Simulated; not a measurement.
# ScCo: response to strain

Aim: deform ScCo (x and y strained by +3 %, z held) and compute stress, forces and field gradients with LAPW, PAW and all-electron datasets made for the crystal.

Program: an electronic-structure code. Level of theory: DFT r²SCAN, scalar-relativistic. These are calculated values, not measurements.

1 further run of the same task is left out (it didn't finish).

## Step 1: The starting structure

The structure is cubic, space group Pm-3m (No. 221). Conventional cell: a = 3.142 Å, b = 3.142 Å, c = 3.142 Å, α = 90.00°, β = 90.00°, γ = 90.00°. Sc (site symmetry m-3m) is surrounded by 8 Co at 2.72 Å. Co (site symmetry m-3m) is surrounded by 8 Sc at 2.72 Å.

Coordinates:

```cif
data_structure
_symmetry_space_group_name_H-M 'Pm-3m'
_symmetry_Int_Tables_number 221
_cell_length_a 3.1423
_cell_length_b 3.1423
_cell_length_c 3.1423
_cell_angle_alpha 90.000
_cell_angle_beta 90.000
_cell_angle_gamma 90.000
_cell_volume 31.03
loop_
_atom_site_label
_atom_site_type_symbol
_atom_site_symmetry_multiplicity
_atom_site_Wyckoff_symbol
_atom_site_fract_x
_atom_site_fract_y
_atom_site_fract_z
_atom_site_occupancy
Sc1 Sc 1 b 0.50000 0.50000 0.50000 1
Co1 Co 1 a 0.00000 0.00000 0.00000 1
```

The file gives the conventional cell by its symmetry; the runs use the cell typed in the input.

Atoms are numbered in the order of the input: Sc1, Co2.

## Step 2: After the deformation

Space group Pm-3m before, P4/mmm after.

## Step 3: LAPW, all electrons

Input file input.yaml:

```yaml
crystal:
  lattice:
    - [3.236532744, 0.0, 0.0]
    - [0.0, 3.236532744, 0.0]
    - [0.0, 0.0, 3.1422648]
  atoms:
    - { symbol: Sc, position: [0.5, 0.5, 0.5], spin: -1.0 }
    - { symbol: Co, position: [0.0, 0.0, 0.0], spin: 2.0 }
magnetization:
  spin_polarized: true
kpoints:
  mp_grid: { grid: [10, 10, 10] }
scf:
  occupations: { method: fermi_dirac, width: 0.05 }
hamiltonian:
  xc: r2scan
  pseudopotentials: { kind: all_electron, lapw: { basis_error: 0.001 } }
output:
  forces: true
  stress: true
  eigenvalues: true
```

Run with:

```console
dft run input.yaml --threads 1 --pin off --max-ram 3072MiB --backend cpu --events-out ev --progress --plain --runs-dir out
```

The log of the run, cut to the lines that bear on the results:

```text
LAPW: plane waves up to 7.869 Å⁻¹, error target 1.0e-3 eV per atom; small_component_spin mean_spin; Sc in spheres of 1.382 Å, 11 of its electrons in bands, Dirac shells []; Co in spheres of 1.394 Å, 17 of its electrons in bands, Dirac shells []
[...]
Pseudopotentials: kind: all_electron
Pseudopotential: Sc, LAPW, valence charge 11, Koelling and Harmon's equation, gaussian nucleus
Pseudopotential: Co, LAPW, valence charge 17, Koelling and Harmon's equation, gaussian nucleus
Functional definition: r2SCAN
[...]
Crystal: 2 atoms, lattice volume = 32.916 Å³
Basis set: ecut = 235.91755626342098 eV, 255 PW (Γ), exchange–correlation at level 3
Bands: 20, of which v1, the nominal top of the filled ones, is band 14 counted from 1 (13 counted from 0)
Symmetry: 16 space group operations
Space group: P4/mmm (ITA 123), of the structure as read, at distance tolerance 3.2e-5 Å
Magnetic group: BNS 123.339 (UNI 999), of the structure as read, at distance tolerance 3.2e-5 Å
k-points: 126 of 1000
[...]
Starting moments: Σ|m| = 3 μB on 2 of 2 sites
[...]
SCF iter   1: F=—  HF=-58724.841088 eV  |F-HF|=—  |Δ(HF+E_count)|=         —  Δρ=2.84e-2 (↑6.11e-3 ↓2.84e-2)  dr2=5.67e-1  dr2_τ=8.85e-2  dr2_m=6.26e-2  M=0.680 μB ∫|m|=2.297 μB  β_m=0.94  ethr=2.20e-3  ⟨swp⟩=2.7  Hψ=34735  notcnv=0
[...]
the basis was enlarged: its passes take 6.7 MiB over the memory plan, 2 of 2 planned eigensolver slots
[...]
SCF iter  16: F=-58725.516906 eV  HF=-58725.516906 eV  |F-HF|=3.17e-9  |Δ(HF+E_count)|=   1.33e-8  Δρ=8.37e-7 (↑3.90e-7 ↓8.37e-7)  dr2=8.79e-10  dr2_τ=2.87e-10  dr2_m=2.12e-11  M=0.220 μB ∫|m|=2.401 μB  ethr=1.29e-12 (applied; sched 1.00e-12)  ⟨swp⟩=3.0  Hψ=15762  notcnv=0
[...]
this state was not tested for a lower state beside it, because the mixer in use, unlike msr1, does not test its closes by its own steps (another_mixer; see scf.mixing.algorithm and scf.lower_state_search)
SCF converged after 16 iterations
Magnetization: 0.2198 μB (14.1099 up, 13.8901 down)
Absolute magnetization: 2.4014 μB (∫|ρ↑−ρ↓|)
Spin contamination: 0.7369 ħ² per cell (⟨S²⟩ above its minimum at these occupations)
Per-site moments (μB) at R_I (Å): [(-0.5569032300334467, 1.3823183178457106), (1.1707326526046575, 1.3936551852994983)]
Free energy (F): -58725.516906 eV
[...]
E sigma→0 (E₀):  -58725.513664 eV
Entropy (-TS):   -0.006484 eV (-3.242 meV/atom)
Fermi energy:    13.104298 eV
[...]
--- Forces (eV/Å), atoms counted from 1 ---
  atom   1  Sc    -0.00000000     0.00000000     0.00000000
  atom   2  Co    -0.00000000     0.00000000     0.00000000
[...]
--- Stress (GPa, compression-positive) ---
       -6.600284       0.000000       0.000000
        0.000000      -6.600284       0.000000
        0.000000       0.000000      -2.497801
  P = ⅓ Tr σ = -5.2328 GPa (-52.328 kbar)
--- Band table (eV; the first three rows and the last of 252) ---
  k-point 0 ↑: bands = ["-85.6478", "-47.5224", "-47.5224", "-47.4749", "-37.4684", "-15.0017", "-15.0017", "-14.9819", "7.0381", "9.9485", "10.0089", "11.7955", "11.8958", "11.8958", "15.1369", "15.2372", "17.8771", "17.9334", "17.9334", "21.5505"]
[...]
```

Run time: 70 s. Hardware: 1 thread, shared host.

In short: pressure -5.23 GPa; no gap; spin moments Sc1 -0.56, Co2 1.17 μB.

## Step 4: PAW on the default files

Edit input.yaml of step 3 so:

```diff
@@ -16,3 +16,3 @@
   xc: r2scan
-  pseudopotentials: { kind: all_electron, lapw: { basis_error: 0.001 } }
+  pseudopotentials: { kind: paw }
 output:
@@ -21 +21,2 @@
   eigenvalues: true
+  efg: { contact_densities: true }
```

Run with:

```console
dft run input.yaml --threads 1 --pin off --max-ram 3072MiB --backend cpu --events-out ev --progress --plain --runs-dir out
```

The log of the run:

```text
Engine: dft
Pseudopotentials: kind: paw
Pseudopotential: Sc, paw, valence charge 11, recommended cutoff 500 eV (meta_gga)
Pseudopotential: Co, paw, valence charge 17, recommended cutoff 500 eV (meta_gga)
[... 1 set-up line as earlier in the session ...]
  parameter k0 = 0.174
  parameter k1 = 0.065
  parameter a1 = 4.9479
  exchange = r2scan_x(k0 = k0, k1 = k1, a1 = a1)
  correlation = r2scan_c
Crystal: 2 atoms, lattice volume = 32.916 Å³
Basis set: ecut = 500 eV, 831 PW (Γ), exchange–correlation on 96×96×96 points (64 copies of the dense FFT grid, shifted against one another)
Bands: 20, of which v1, the nominal top of the filled ones, is band 14 counted from 1 (13 counted from 0)
[... 2 set-up lines as earlier in the session ...]
Magnetic group: BNS 123.339 (UNI 999), of the structure as read, at distance tolerance 3.2e-5 Å
k-points: 126 of 1000
Non-local potential: Sc, projectors of the file, l = 0: 3, l = 1: 2, l = 2: 3, l = 3: 1
Non-local potential: Co, projectors of the file, l = 0: 3, l = 1: 2, l = 2: 3, l = 3: 1
PAW form: soft (Blöchl's): semilocal exchange-correlation on the pseudo side does not see the compensation charge
PAW frozen core: Sc, regenerated for the run's functional (the file was generated under x = pbe(κ = 0.804, μ = 0.2195149727645171), c = pbe(β = 0.06672455060314922))
PAW frozen core: Co, regenerated for the run's functional (the file was generated under x = pbe(κ = 0.804, μ = 0.2195149727645171), c = pbe(β = 0.06672455060314922))
PAW one-centre angular grid: Sc, 590 points (default); XC on 160 Gauss nodes
PAW one-centre angular grid: Co, 590 points (default); XC on 160 Gauss nodes
Initial density: superposition of atomic densities (chi_scale 0.1, normalization cell)
Starting moments: Σ|m| = 3 μB on 2 of 2 sites
Initial wavefunctions: pseudopotential atomic-orbital guess
Functional: x = r2scan, c = r2scan; τ floored in thin density (d = 2e-4 eV/Å³)
iter 1 solved again at ethr=1.85e-3 eV; its pass at ethr=3.10e-3 eV (dr2=5.17e-1 eV) is discarded
SCF iter   1: F=—  HF=-7271.629252 eV  |F-HF|=—  |Δ(HF+E_count)|=         —  Δρ=4.58e-2 (↑1.21e-2 ↓4.58e-2)  dr2=6.87e-1  dr2_τ=1.07e-2  dr2_m=1.54e-1  M=1.020 μB ∫|m|=2.576 μB  β_m=1.00  ethr=1.85e-3  ⟨swp⟩=2.0  Hψ=29020  notcnv=0
Mixer restart at iter 1: flushing history
preconditioner: auto → none  [metal: Δε(μ)=0.005 eV  Ē_g=5.855 eV  σ=0.050 eV  W_gap=0.02  n_scr=6 (ndim 8)  ℏωp=22.4 eV  f_vac=0.000  D(μ)=2.68/eV (n_scr^D=26)  sad-step TF]
SCF iter   2: F=—  HF=-7271.715632 eV  |F-HF|=—  |Δ(HF+E_count)|=   8.64e-2  Δρ=2.36e-2 (↑1.63e-2 ↓2.36e-2)  dr2=5.44e-1  dr2_τ=1.68e-3  dr2_m=1.11e-2  M=0.760 μB ∫|m|=2.686 μB  β_m=1.00  ethr=1.85e-3  ⟨swp⟩=2.5  Hψ=9047  notcnv=0  defer=81  κ⁻¹=1.0e0(r=1)
SCF iter   3: F=—  HF=-7272.016623 eV  |F-HF|=—  |Δ(HF+E_count)|=   3.01e-1  Δρ=1.26e-2 (↑9.29e-3 ↓1.26e-2)  dr2=7.98e-2  dr2_τ=1.23e-3  dr2_m=5.20e-3  M=0.664 μB ∫|m|=2.755 μB  β_m=1.00  ethr=1.85e-3  ⟨swp⟩=2.0  Hψ=8268  notcnv=0  defer=199  κ⁻¹=2.2e-1(r=2)
SCF iter   4: F=—  HF=-7272.400483 eV  |F-HF|=—  |Δ(HF+E_count)|=         —  Δρ=1.81e-2 (↑1.81e-2 ↓1.48e-2)  dr2=5.90e-2  dr2_τ=1.26e-3  dr2_m=3.72e-2  M=0.489 μB ∫|m|=2.689 μB  β_m=1.00  ethr=2.85e-4  ⟨swp⟩=2.2  Hψ=8108  notcnv=0  defer=202
Mixer restart at iter 4: flushing history
SCF iter   5: F=—  HF=-7272.685933 eV  |F-HF|=—  |Δ(HF+E_count)|=   2.85e-1  Δρ=6.82e-2 (↑2.83e-2 ↓6.82e-2)  dr2=2.20e0  dr2_τ=7.94e-3  dr2_m=1.27e-1  M=0.260 μB ∫|m|=2.445 μB  β_m=0.64  ethr=1.79e-4  ⟨swp⟩=2.5  Hψ=10847  notcnv=0  defer=208
SCF iter   6: F=—  HF=-7272.808624 eV  |F-HF|=—  |Δ(HF+E_count)|=   1.23e-1  Δρ=3.50e-2 (↑3.50e-2 ↓2.23e-2)  dr2=6.72e-1  dr2_τ=3.79e-3  dr2_m=1.48e-2  M=0.263 μB ∫|m|=2.515 μB  β_m=0.90  ethr=1.79e-4  ⟨swp⟩=3.1  Hψ=13508  notcnv=0  defer=246  κ⁻¹=1.0e0(r=1)
SCF iter   7: F=—  HF=-7272.655585 eV  |F-HF|=—  |Δ(HF+E_count)|=   1.53e-1  Δρ=7.58e-3 (↑2.11e-3 ↓7.58e-3)  dr2=2.19e-2  dr2_τ=1.61e-4  dr2_m=4.38e-3  M=0.234 μB ∫|m|=2.461 μB  β_m=1.00  ethr=1.79e-4  ⟨swp⟩=2.6  Hψ=12148  notcnv=0  defer=241  κ⁻¹=3.6e-3(r=2)
SCF iter   8: F=—  HF=-7272.676404 eV  |F-HF|=—  |Δ(HF+E_count)|=   2.08e-2  Δρ=3.03e-3 (↑1.40e-3 ↓3.03e-3)  dr2=6.04e-3  dr2_τ=2.73e-5  dr2_m=4.15e-4  M=0.224 μB ∫|m|=2.435 μB  β_m=1.00  ethr=7.80e-5  ⟨swp⟩=2.0  Hψ=6963  notcnv=0  defer=241  κ⁻¹=1.1e-4(r=3)
SCF iter   9: F=—  HF=-7272.690558 eV  |F-HF|=—  |Δ(HF+E_count)|=   1.42e-2  Δρ=1.41e-3 (↑5.88e-4 ↓1.41e-3)  dr2=1.12e-3  dr2_τ=7.48e-6  dr2_m=1.49e-4  M=0.218 μB ∫|m|=2.402 μB  β_m=1.00  ethr=2.16e-5  ⟨swp⟩=2.1  Hψ=7459  notcnv=0  defer=241  κ⁻¹=1.8e-5(r=4)
SCF iter  10: F=—  HF=-7272.694385 eV  |F-HF|=—  |Δ(HF+E_count)|=   3.83e-3  Δρ=2.86e-4 (↑2.86e-4 ↓2.40e-4)  dr2=4.01e-5  dr2_τ=1.44e-6  dr2_m=7.50e-6  M=0.217 μB ∫|m|=2.381 μB  β_m=1.00  ethr=4.01e-6  ⟨swp⟩=2.0  Hψ=8569  notcnv=0  defer=241  κ⁻¹=7.3e-6(r=5)
SCF iter  11: F=—  HF=-7272.694899 eV  |F-HF|=—  |Δ(HF+E_count)|=   5.14e-4  Δρ=3.39e-4 (↑1.79e-4 ↓3.39e-4)  dr2=2.00e-5  dr2_τ=1.60e-7  dr2_m=1.63e-5  M=0.217 μB ∫|m|=2.371 μB  β_m=1.00  ethr=1.43e-7  ⟨swp⟩=2.0  Hψ=8976  notcnv=0  defer=241  κ⁻¹=5.3e-7(r=6)
SCF iter  12: F=—  HF=-7272.695007 eV  |F-HF|=—  |Δ(HF+E_count)|=   1.08e-4  Δρ=1.88e-4 (↑1.32e-4 ↓1.88e-4)  dr2=4.24e-6  dr2_τ=7.04e-8  dr2_m=5.91e-6  M=0.217 μB ∫|m|=2.366 μB  β_m=1.00  ethr=7.16e-8  ⟨swp⟩=2.0  Hψ=8346  notcnv=0  defer=241  κ⁻¹=6.3e-8(r=7)
SCF iter  13: F=—  HF=-7272.695057 eV  |F-HF|=—  |Δ(HF+E_count)|=   4.96e-5  Δρ=6.44e-5 (↑2.44e-5 ↓6.44e-5)  dr2=8.28e-7  dr2_τ=6.50e-9  dr2_m=4.52e-7  M=0.217 μB ∫|m|=2.359 μB  β_m=1.00  ethr=1.51e-8  ⟨swp⟩=2.3  Hψ=8782  notcnv=0  defer=241  κ⁻¹=5.8e-9(r=8)
SCF iter  14: F=—  HF=-7272.695059 eV  |F-HF|=—  |Δ(HF+E_count)|=   1.94e-6  Δρ=1.11e-5 (↑7.12e-6 ↓1.11e-5)  dr2=3.77e-8  dr2_τ=1.02e-9  dr2_m=6.59e-9  M=0.217 μB ∫|m|=2.358 μB  β_m=1.00  ethr=2.96e-9  ⟨swp⟩=2.0  Hψ=8465  notcnv=0  defer=241  κ⁻¹=5.4e-8(r=8)
SCF iter  15: F=—  HF=-7272.695059 eV  |F-HF|=—  |Δ(HF+E_count)|=   4.66e-7  Δρ=3.42e-6 (↑2.78e-6 ↓3.42e-6)  dr2=3.35e-9  dr2_τ=1.47e-10  dr2_m=8.89e-10  M=0.217 μB ∫|m|=2.357 μB  β_m=1.00  ethr=1.35e-10  ⟨swp⟩=2.0  Hψ=8604  notcnv=0  defer=241  κ⁻¹=3.9e-7(r=8)
SCF iter  16: F=—  HF=-7272.695059 eV  |F-HF|=—  |Δ(HF+E_count)|=   5.76e-8  Δρ=3.09e-6 (↑1.73e-6 ↓3.09e-6)  dr2=1.67e-9  dr2_τ=6.60e-11  dr2_m=7.94e-10  M=0.217 μB ∫|m|=2.357 μB  β_m=1.00  ethr=1.20e-11  ⟨swp⟩=2.0  Hψ=8605  notcnv=0  defer=241  κ⁻¹=1.3e-7(r=8)
SCF iter  17: F=-7272.695059 eV  HF=-7272.695059 eV  |F-HF|=8.66e-9  |Δ(HF+E_count)|=   2.90e-8  Δρ=2.25e-6 (↑2.03e-6 ↓2.25e-6)  dr2=4.73e-9  dr2_τ=2.72e-11  dr2_m=1.72e-11  M=0.217 μB ∫|m|=2.357 μB  ethr=5.97e-12  ⟨swp⟩=5.4  Hψ=18542  notcnv=0
SCF 1 converged in 17 iterations: F = -7272.695059 eV  dr2 = 4.73e-9
this state was not tested for a lower state beside it, because the mixer in use, unlike msr1, does not test its closes by its own steps (another_mixer; see scf.mixing.algorithm and scf.lower_state_search)
SCF converged after 17 iterations
Magnetization: 0.2173 μB (14.1086 up, 13.8914 down)
Absolute magnetization: 2.3582 μB (∫|ρ↑−ρ↓|, with the PAW one-centre terms)
Spin contamination: 0.7045 ħ² per cell (⟨S²⟩ above its minimum at these occupations)
Per-site moments (μB) at R_I (Å): [(-0.45561042042171607, 1.1450890871105557), (1.227581827675641, 1.1450890871105557)]
Free energy (F): -7272.695059 eV
Harris-Foulkes:  -7272.695059 eV  (|F-HF|=8.66e-9)
Internal energy: -7272.688925 eV  (E = F + TS)
E sigma→0 (E₀):  -7272.691992 eV
Entropy (-TS):   -0.006135 eV (-3.067 meV/atom)
Fermi energy:    12.731676 eV
--- Per-component energies (eV) ---
  E_band       = -489.126116
  E_kinetic    = 717.639211
  E_local      = -4224.086924  (includes V_loc(G=0)·N_el)
  E_nonlocal   = 540.854505
  E_hartree    = 1729.817696
  E_xc         = -257.717189
  E_vxc        = -371.710092  (∫ρ·V_xc dr)
  E_paw        = -2491.562688  (= ΣΔE_a)
  E_vpaw       = -635.741575  (= ΣTr[D̂ρ^β])
  E_aug_tail   = 0.000039  (compensation charges beyond the density's cutoff)
  E_vtau       = 24.287898  (kinetic-family band-sum trace: ∫τ·v_τ [+ j·A + Jᵃ·Aᵃ] dr)
  E_ewald      = -3287.099876
  E_core_change = -0.533698  (= ΣΔE_core)
  E_smearing   = -0.006135  (= −TS)
  E_closure    = -0.000000  (closes the sum)
  Σ components = -7272.695059   (vs F -7272.695059, Δ=0.00e0)
--- Forces (eV/Å), atoms counted from 1 ---
  atom   1  Sc     0.00000000    -0.00000000     0.00000000
  atom   2  Co    -0.00000000     0.00000000     0.00000000
  max |Σ_I F_I| component: 9.27e-30 eV/Å
--- Stress (GPa, compression-positive) ---
       -6.964518       0.000000       0.000000
        0.000000      -6.964518       0.000000
        0.000000       0.000000      -2.778396
  P = ⅓ Tr σ = -5.5691 GPa (-55.691 kbar)
--- PAW observables at the nuclei: V_zz in 10²¹ V/m², potentials from the cell's mean, atoms counted from 1 ---
  atom   1  Sc V_zz =    +0.401659   η = 0.0000   by run symmetry: allowed
            electrostatic potential = -2371.922101 V   contact ρ = 48504.768746 e/Å³   contact ρ_s (e/Å³): all electrons -2.113429, valence -2.557785
  atom   2  Co V_zz =    -1.113857   η = 0.0000   by run symmetry: allowed
            electrostatic potential = -3387.716827 V   contact ρ = 114587.101941 e/Å³   contact ρ_s (e/Å³): all electrons +1.699835, valence +5.286056
--- Band table (eV; the first three rows and the last of 252) ---
  k-point 0 ↑: bands = ["-86.0035", "-47.8501", "-47.8501", "-47.8014", "-37.8411", "-15.3743", "-15.3743", "-15.3548", "6.6613", "9.6358", "9.6974", "11.4207", "11.5225", "11.5225", "14.7758", "14.8783", "17.4979", "17.5540", "17.5540", "21.1774"]
  k-point 1 ↑: bands = ["-86.0035", "-47.8500", "-47.8500", "-47.8026", "-37.8380", "-15.3856", "-15.3717", "-15.3717", "6.8448", "9.6827", "9.7618", "11.4385", "11.5002", "11.5002", "14.7971", "14.8453", "17.2136", "17.2136", "17.4776", "21.2714"]
  k-point 2 ↑: bands = ["-86.0033", "-47.8498", "-47.8498", "-47.8056", "-37.8298", "-15.4657", "-15.3650", "-15.3650", "7.3758", "9.8101", "9.9328", "11.4433", "11.4433", "11.4854", "14.7263", "14.7532", "16.5476", "16.5476", "17.4238", "19.8490"]
  k-point 125 ↓: bands = ["-83.8362", "-45.7458", "-45.7458", "-45.7279", "-38.2306", "-16.1033", "-16.0364", "-16.0364", "11.3170", "11.3170", "11.3596", "11.5948", "11.5948", "11.7508", "14.5415", "14.6114", "17.7332", "17.8463", "18.7831", "20.6221"]
```

Wall time 23 s (1 thread, shared host).

Read from it: pressure -5.57 GPa; no gap; spin moments Sc1 -0.46, Co2 1.23 μB; Vzz Sc1 0.40 (η = 0.00), Co2 -1.11 (η = 0.00) (10²¹ V/m²).

(Continued in part 2 of 2.)
